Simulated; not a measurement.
# C₂H₇GaOSi: one molecule under many settings

How do the results and run time of C₂H₇GaOSi respond when the settings are drawn wide?

Method: the settings change from run to run; program: unnamed code, Gaussian basis.

**1. The relaxed structure**

An earlier PBE0-D4 in a triple-zeta def2 set relaxation fixed the geometry.

12 atoms, charge 0, spin multiplicity 1.

Atoms are counted from 1 here; the program's logs count them from 0.

Bond lengths: C1–C2 1.490 Å, C1–H6 1.092 Å, C1–H7 1.094 Å, C1–H8 1.094 Å, C2–O3 1.220 Å, C2–Ga4 1.994 Å, Ga4–Si5 2.406 Å, Ga4–H9 1.569 Å, Si5–H10 1.488 Å, Si5–H11 1.489 Å, Si5–H12 1.492 Å. Angles: C2–C1–H6 111.3°, C2–C1–H7 109.0°, C2–C1–H8 109.1°, H6–C1–H7 110.3°, H6–C1–H8 110.3°, H7–C1–H8 106.6°, C1–C2–O3 122.6°, C1–C2–Ga4 138.2°, O3–C2–Ga4 99.2°, C2–Ga4–Si5 117.5°, C2–Ga4–H9 115.7°, Si5–Ga4–H9 125.2°, Ga4–Si5–H10 111.5°, Ga4–Si5–H11 112.6°, Ga4–Si5–H12 108.9°, H10–Si5–H11 108.5°, H10–Si5–H12 107.7°, H11–Si5–H12 107.5°.

**2. BHLYP/aug-cc-pVTZ**

This run has multiplicity 3, a point charge of 2.00 e beside it, D3(BJ) dispersion.

The input, in.yaml:

```yaml
crystal:
  periodic: [false, false, false]
  atoms:
    - {symbol: C, position_ang: [-0.551654, -0.226143, 2.329647]}
    - {symbol: C, position_ang: [-0.174768, -0.763445, 0.991919]}
    - {symbol: O, position_ang: [0.636557, -1.663713, 0.849528]}
    - {symbol: Ga, position_ang: [-0.629668, -0.439896, -0.922293]}
    - {symbol: Si, position_ang: [0.874879, 0.928568, -2.206954]}
    - {symbol: H, position_ang: [-0.014670, -0.740671, 3.129539]}
    - {symbol: H, position_ang: [-0.336893, 0.846617, 2.356978]}
    - {symbol: H, position_ang: [-1.631968, -0.332338, 2.467135]}
    - {symbol: H, position_ang: [-1.745298, -1.365705, -1.522791]}
    - {symbol: H, position_ang: [2.064438, 1.330885, -1.408353]}
    - {symbol: H, position_ang: [1.345592, 0.252042, -3.446520]}
    - {symbol: H, position_ang: [0.163454, 2.173800, -2.617825]}
basis:
  gaussian: {orbitals: aug-cc-pVTZ, point_charges: [{charge: 2.00, position_ang: [6.622, -0.397, 0.694]}]}
magnetization: {spin_polarized: true, initial_magnetization: 2}
hamiltonian: {xc: {name: BHLYP}, dispersion: d3bj}
output: {forces: true}
```

Command:

```
$ dft run in.yaml --threads 4 --pin off --events-out ev --progress --plain --max-ram 10444MiB
```

Standard output (excerpt; [...] marks lines left out):

```text
Functional definition: BHLYP
  name "BHLYP"
  cite "Becke, J. Chem. Phys. 98, 1372 (1993) doi:10.1063/1.464304"
  cite "Becke, Phys. Rev. A 38, 3098 (1988) doi:10.1103/PhysRevA.38.3098"
  cite "Lee, Yang & Parr, Phys. Rev. B 37, 785 (1988) doi:10.1103/PhysRevB.37.785"
[...]
2030 factors; their error is unknown
[...]
a density is far from that of the atoms, so the factors are made again for it
2522 factors; integrals over basis functions are off by at most 1.2e-3 eV
mean field -64488.14948076 eV, -2369.8957817802 hartree, gradient 2.5e-5 eV, S^2 2.014115; 0 other end points of the search recorded, 0 dependent functions left out
[...]
reference -64488.14988384 eV, -2369.8957965932 hartree; 37, 35 occupied and 371, 373 virtual orbitals, 2522 factors
Total energy: -64488.51374451 eV, -2369.9091682262 hartree
Atom 0 at    -0.551654    -0.226143     2.329647 Å, force    -0.361683     0.764353     0.386756 eV/Å
Atom 1 at    -0.174768    -0.763445     0.991919 Å, force     3.152010    -3.720640     1.895171 eV/Å
Atom 2 at     0.636557    -1.663713     0.849528 Å, force    -2.369269     2.491502     0.169667 eV/Å
Atom 3 at    -0.629668    -0.439896    -0.922293 Å, force     0.254414     0.055115    -2.374226 eV/Å
Atom 4 at     0.874879     0.928568    -2.206954 Å, force     0.603690     1.998574    -0.521559 eV/Å
Atom 5 at    -0.014670    -0.740671     3.129539 Å, force    -0.151445     0.097717    -0.481140 eV/Å
Atom 6 at    -0.336893     0.846617     2.356978 Å, force    -0.041924    -0.283533    -0.215514 eV/Å
Atom 7 at    -1.631968    -0.332338     2.467135 Å, force     0.308134     0.034848    -0.110029 eV/Å
Atom 8 at    -1.745298    -1.365705    -1.522791 Å, force    -0.025696     0.113254     0.454764 eV/Å
Atom 9 at     2.064438     1.330885    -1.408353 Å, force     0.254656    -1.121799     0.386802 eV/Å
Atom 10 at     1.345592     0.252042    -3.446520 Å, force     0.060435    -0.505063     0.975306 eV/Å
Atom 11 at     0.163454     2.173800    -2.617825 Å, force     0.066482    -0.370829     0.225284 eV/Å
Dipole moment:    -5.093148    -0.115735     0.464033 e Å
```

Run time: 1.8 min. Hardware: 4 threads of Arm Neoverse V2, shared host; peak memory 3.1 GiB.

Largest force 5.232 eV/Å, dipole 24.57 D, ⟨S²⟩ 2.014.

**3. RPA/def2-TZVPP**

Set apart from the defaults: multiplicity 3, atoms shaken by 0.15 Å, high accuracy.

The input, in.yaml:

```yaml
crystal:
  periodic: [false, false, false]
  atoms:
    - {symbol: C, position_ang: [-0.568536, -0.487930, 2.226759]}
    - {symbol: C, position_ang: [-0.167653, -0.570901, 0.934871]}
    - {symbol: O, position_ang: [0.643670, -1.660738, 0.566169]}
    - {symbol: Ga, position_ang: [-0.540437, -0.433646, -0.997465]}
    - {symbol: Si, position_ang: [0.835768, 0.943004, -2.069443]}
    - {symbol: H, position_ang: [-0.026557, -0.625840, 3.129206]}
    - {symbol: H, position_ang: [-0.200468, 1.011784, 2.273416]}
    - {symbol: H, position_ang: [-1.671224, -0.559880, 2.620729]}
    - {symbol: H, position_ang: [-1.865442, -1.479386, -1.611808]}
    - {symbol: H, position_ang: [1.936508, 1.312063, -1.509370]}
    - {symbol: H, position_ang: [1.232137, 0.500120, -3.628522]}
    - {symbol: H, position_ang: [0.018923, 2.139421, -2.874684]}
basis:
  gaussian: {orbitals: def2-TZVPP}
magnetization: {spin_polarized: true, initial_magnetization: 2}
hamiltonian: {xc: {name: r2SCAN}}
correlation: {method: rpa}
accuracy: high
```

Same command.

Standard output (excerpt; [...] marks lines left out):

```text
Functional definition: r2SCAN
  name "r2SCAN"
  cite "Furness, Kaplan, Ning, Perdew & Sun, J. Phys. Chem. Lett. 11, 8208 (2020) doi:10.1021/acs.jpclett.0c02405"
  cite "Furness, Kaplan, Ning, Perdew & Sun, J. Phys. Chem. Lett. 11, 9248 (2020) doi:10.1021/acs.jpclett.0c03077"
  parent r2scan
[...]
4934 factors; integrals over basis functions are off by at most 3.7e-8 eV
[...]
mean field -64481.85869246 eV, -2369.6645995743 hartree, gradient 6.2e-8 eV, S^2 2.027553; 6 other end points of the search recorded, 0 dependent functions left out
17 core orbitals not correlated: weight in the atoms' cores, before any rotation towards them, 1.000 or more for the frozen orbitals, at most 0.000 for the correlated occupied ones
reference -64397.45243229 eV, -2366.5627267255 hartree; 20, 18 occupied and 244, 246 virtual orbitals, 4934 factors
Total energy: -64437.54322469 eV, -2368.0360361718 hartree
```

It took 1.8 min on 4 threads of Arm Neoverse V2, shared host; peak memory 3.4 GiB.

⟨S²⟩ 2.028.

**4. wPBEh/def2-TZVPD**

The input, in.yaml:

```yaml
crystal:
  periodic: [false, false, false]
  atoms:
    - {symbol: C, position_ang: [-0.551654, -0.226143, 2.329647]}
    - {symbol: C, position_ang: [-0.174768, -0.763445, 0.991919]}
    - {symbol: O, position_ang: [0.636557, -1.663713, 0.849528]}
    - {symbol: Ga, position_ang: [-0.629668, -0.439896, -0.922293]}
    - {symbol: Si, position_ang: [0.874879, 0.928568, -2.206954]}
    - {symbol: H, position_ang: [-0.014670, -0.740671, 3.129539]}
    - {symbol: H, position_ang: [-0.336893, 0.846617, 2.356978]}
    - {symbol: H, position_ang: [-1.631968, -0.332338, 2.467135]}
    - {symbol: H, position_ang: [-1.745298, -1.365705, -1.522791]}
    - {symbol: H, position_ang: [2.064438, 1.330885, -1.408353]}
    - {symbol: H, position_ang: [1.345592, 0.252042, -3.446520]}
    - {symbol: H, position_ang: [0.163454, 2.173800, -2.617825]}
basis:
  gaussian: {orbitals: def2-TZVPD}
hamiltonian: {xc: {name: wPBEh}}
output: {forces: true}
```

Launched as before.

Standard output (excerpt; [...] marks lines left out):

```text
Functional definition: wPBEh
  name "wPBEh"
  cite "Heyd, Scuseria & Ernzerhof, J. Chem. Phys. 118, 8207 (2003) doi:10.1063/1.1564060"
  cite "Krukau, Vydrov, Izmaylov & Scuseria, J. Chem. Phys. 125, 224106 (2006) doi:10.1063/1.2404663"
  cite "Heyd & Scuseria, J. Chem. Phys. 120, 7274 (2004) doi:10.1063/1.1668634"
  cite "Ernzerhof & Perdew, J. Chem. Phys. 109, 3313 (1998) doi:10.1063/1.476928"
  cite "Perdew, Burke & Ernzerhof, Phys. Rev. Lett. 77, 3865 (1996) doi:10.1103/PhysRevLett.77.3865"
  parent pbe
[...]
1609 factors; their error is unknown
199 factors; integrals over basis functions are off by at most 6.8e-7 eV
[...]
mean field -64477.59315943 eV, -2369.5078441268 hartree, gradient 3.2e-5 eV, S^2 0.000000; 0 other end points of the search recorded, 0 dependent functions left out
[...]
Atom 2 at     0.636557    -1.663713     0.849528 Å, force     0.006515    -0.013123     0.007465 eV/Å
Atom 3 at    -0.629668    -0.439896    -0.922293 Å, force    -0.013492     0.016014    -0.026810 eV/Å
Atom 4 at     0.874879     0.928568    -2.206954 Å, force     0.013526     0.015170    -0.023708 eV/Å
Atom 5 at    -0.014670    -0.740671     3.129539 Å, force    -0.003650     0.004333     0.000401 eV/Å
Atom 6 at    -0.336893     0.846617     2.356978 Å, force    -0.003917    -0.005784     0.002978 eV/Å
Atom 7 at    -1.631968    -0.332338     2.467135 Å, force     0.004246     0.003724     0.003016 eV/Å
Atom 8 at    -1.745298    -1.365705    -1.522791 Å, force    -0.001889    -0.004936     0.000497 eV/Å
Atom 9 at     2.064438     1.330885    -1.408353 Å, force    -0.001976    -0.000571    -0.002193 eV/Å
Atom 10 at     1.345592     0.252042    -3.446520 Å, force    -0.001208     0.001721     0.002146 eV/Å
Atom 11 at     0.163454     2.173800    -2.617825 Å, force    -0.000188    -0.004916     0.001596 eV/Å
Dipole moment:    -0.332021     0.360118     0.244882 e Å
```

Wall time 8.5 s (4 threads of Arm Neoverse V2, shared host); peak memory 1.1 GiB.

Largest force 0.036 eV/Å, dipole 2.63 D.

**5. B2PLYP/aug-cc-pVTZ**

in.yaml: that of step 4 with these lines changed.

```diff
@@ -16,4 +16,3 @@
 basis:
-  gaussian: {orbitals: def2-TZVPD}
-hamiltonian: {xc: {name: wPBEh}}
-output: {forces: true}
+  gaussian: {orbitals: aug-cc-pVTZ}
+hamiltonian: {xc: {name: B2PLYP}}
```

The command is unchanged.

Standard output (excerpt; [...] marks lines left out):

```text
Functional definition: B2PLYP
  name "B2PLYP"
  cite "Grimme, J. Chem. Phys. 124, 034108 (2006) doi:10.1063/1.2148954"
  cite "Becke, Phys. Rev. A 38, 3098 (1988) doi:10.1103/PhysRevA.38.3098"
  cite "Lee, Yang & Parr, Phys. Rev. B 37, 785 (1988) doi:10.1103/PhysRevB.37.785"
[...]
2347 factors; integrals over basis functions are off by at most 1.1e-3 eV
[...]
mean field -64468.02401858 eV, -2369.1561846867 hartree, gradient 4.0e-6 eV, S^2 0.000000; 0 other end points of the search recorded, 0 dependent functions left out
17 core orbitals not correlated: weight in the atoms' cores, before any rotation towards them, 1.000 or more for the frozen orbitals, at most 0.000 for the correlated occupied ones
reference -64468.02425930 eV, -2369.1561935331 hartree; 19, 19 occupied and 372, 372 virtual orbitals, 2347 factors
second order -29.39670387 eV of doubles, -0.00000000 eV of singles
Total energy: -64475.96136935 eV, -2369.4478769473 hartree
```

Wall time 26 s (4 threads of Arm Neoverse V2, shared host); peak memory 2.3 GiB.

**6. r2SCANh/x2c-TZVPPall**

Options: relativity set to none, high accuracy.

in.yaml: that of step 5 with these lines changed.

```diff
@@ -16,3 +16,5 @@
 basis:
-  gaussian: {orbitals: aug-cc-pVTZ}
-hamiltonian: {xc: {name: B2PLYP}}
+  gaussian: {orbitals: x2c-TZVPPall}
+hamiltonian: {xc: {name: r2SCANh}, pseudopotentials: {relativity: none}}
+accuracy: high
+output: {forces: true}
```

The command is unchanged.

Standard output (excerpt; [...] marks lines left out):

```text
Functional definition: r2SCANh
  name "r2SCANh"
  cite "Bursch, Neugebauer, Ehlert & Grimme, J. Chem. Phys. 156, 134105 (2022) doi:10.1063/5.0086040"
  cite "Furness, Kaplan, Ning, Perdew & Sun, J. Phys. Chem. Lett. 11, 8208 (2020) doi:10.1021/acs.jpclett.0c02405"
  cite "Furness, Kaplan, Ning, Perdew & Sun, J. Phys. Chem. Lett. 11, 9248 (2020) doi:10.1021/acs.jpclett.0c03077"
  parent r2scan
[...]
4922 factors; integrals over basis functions are off by at most 4.8e-8 eV
[...]
mean field -64269.78696947 eV, -2361.8711075019 hartree, gradient 2.3e-8 eV, S^2 0.000000; 0 other end points of the search recorded, 0 dependent functions left out
[...]
reference -64269.78697051 eV, -2361.8711075399 hartree; 36, 36 occupied and 245, 245 virtual orbitals, 4922 factors
WARN: the results are in doubt because the basis set is contracted for relativity, which is off
Total energy: -64269.78697051 eV, -2361.8711075399 hartree
[...]
Atom 2 at     0.636557    -1.663713     0.849528 Å, force     0.054938    -0.075065    -0.074622 eV/Å
Atom 3 at    -0.629668    -0.439896    -0.922293 Å, force    -0.015623    -0.284397     0.308013 eV/Å
Atom 4 at     0.874879     0.928568    -2.206954 Å, force    -0.055952    -0.059525     0.037867 eV/Å
Atom 5 at    -0.014670    -0.740671     3.129539 Å, force    -0.047686     0.047570    -0.051603 eV/Å
Atom 6 at    -0.336893     0.846617     2.356978 Å, force    -0.026113    -0.081869    -0.003491 eV/Å
Atom 7 at    -1.631968    -0.332338     2.467135 Å, force     0.081687     0.018683    -0.010992 eV/Å
Atom 8 at    -1.745298    -1.365705    -1.522791 Å, force     0.268532     0.228599     0.110807 eV/Å
Atom 9 at     2.064438     1.330885    -1.408353 Å, force    -0.058354    -0.017519    -0.039349 eV/Å
Atom 10 at     1.345592     0.252042    -3.446520 Å, force    -0.016692     0.042658     0.052180 eV/Å
Atom 11 at     0.163454     2.173800    -2.617825 Å, force     0.033880    -0.060969     0.017842 eV/Å
Dipole moment:    -0.318974     0.347233     0.271579 e Å
In doubt: the basis set is contracted for relativity, which is off
```

Run time: 33 s. Hardware: 4 threads of Arm Neoverse V2, shared host; peak memory 2.4 GiB.

Largest force 0.565 eV/Å, dipole 2.61 D. The log holds a warning on this run.

[end of part 1 of 2]
